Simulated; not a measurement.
# Ti2Sb: a trial structure relaxed, part 3 of 3

Where does Ti2Sb go from the start given, structure listed in a database for this formula (I4/mmm, No. 139)?

DFT PBE, scalar-relativistic, plane waves, PAW. The steps go on from the part before.

## 4. Changing settings: occupations.method cold, occupations.width 0.01

input.yaml reads:

```yaml
crystal:
  lattice:
    - [-1.9628037441, 1.9628037441, 7.4045943801]
    - [1.9628037441, -1.9628037441, 7.4045943801]
    - [1.9628037441, 1.9628037441, -7.4045943801]
  atoms:
    - { symbol: Ti, position: [0.1718112232, 0.1718112232, 0.0] }
    - { symbol: Ti, position: [0.8281887768, 0.8281887768, 0.0] }
    - { symbol: Ti, position: [0.5, 0.0, 0.5] }
    - { symbol: Ti, position: [0.0, 0.5, 0.5] }
    - { symbol: Sb, position: [0.3602853996, 0.3602853996, 0.0] }
    - { symbol: Sb, position: [0.6397146004, 0.6397146004, 0.0] }
basis:
  ecutwfc: 420
kpoints:
  mp_grid: { grid: [14, 14, 14] }
hamiltonian:
  xc: pbe
scf:
  occupations: { method: cold, width: 0.01 }
output:
  forces: true
  eigenvalues: true
  stress: true
```

The run is started by

```console
$ dft run input.yaml --threads 1 --pin off --max-ram 2560MiB --backend cpu --events-out ev --progress --plain --runs-dir out
```

The program printed (excerpt; [...] marks lines left out):

```text
Warning: RAYON_NUM_THREADS=1 ignored (pool sized by the plan → 1); use --threads N
[...]
Pseudopotentials: kind: paw
Pseudopotential: Ti, paw, valence charge 12, recommended cutoff 420 eV (normal), Ti.paw
Pseudopotential: Sb, paw, valence charge 15, recommended cutoff 420 eV (normal), Sb.paw
Functional definition: PBE
[...]
Crystal: 6 atoms, lattice volume = 114.108 Å³
[...]
  atom   3  Ti     0.00000000     0.00000000     0.00000000
  atom   4  Ti     0.00000000    -0.00000000    -0.00000000
  atom   5  Sb     0.00000000     0.00000000     0.01148068
  atom   6  Sb    -0.00000000     0.00000000    -0.01148068
[...]
--- Stress (GPa, compression-positive) ---
       -0.099715      -0.000000       0.000000
       -0.000000      -0.099715      -0.000000
        0.000000      -0.000000       0.056425
  P = ⅓ Tr σ = -0.0477 GPa (-0.477 kbar)
--- Band table (eV; the first three rows and the last of 244) ---
[...]
```

It took 87 s on 1 thread of Intel Xeon Platinum 8259CL at 2.50GHz (Skylake/Cascade Lake), shared host; peak memory 1.1 GiB.

```
    run     ending       energy change  pressure (GPa)  gap (eV)  force (eV/Å)  cycles     time
 step 3  converged                   0             0.0      0.00          0.00       -  9.2 min
variant  converged  0.0 meV/atom (σ→0)             0.0      0.00          0.01       7     87 s
```

Changing the smearing leaves the energy as it was (0.0 meV/atom).

## 5. Results

The summary covers parts 1 to 3. Changes of volume or cell count from the first structure of part 1.

Formation energies count from the elements, computed with the same settings in runs not shown here.

| quantity | value |
| --- | --- |
| cell (conventional) | a = 3.926 Å, b = 3.926 Å, c = 14.809 Å, α = 90.00°, β = 90.00°, γ = 90.00° |
| space group | I4/mmm (No. 139) |
| volume | 19.02 Å³/atom |
| gap on the mesh | none (metal) |
| formation energy from the elements | -0.473 eV/atom |

In words: The space group stayed I4/mmm, and from the first guess the volume went from 18.88 to 19.02 Å³/atom. With -0.47 eV/atom it lies under the elements, which doesn't yet make it stable against other compounds of them. The runs treat Sb without spin-orbit coupling.
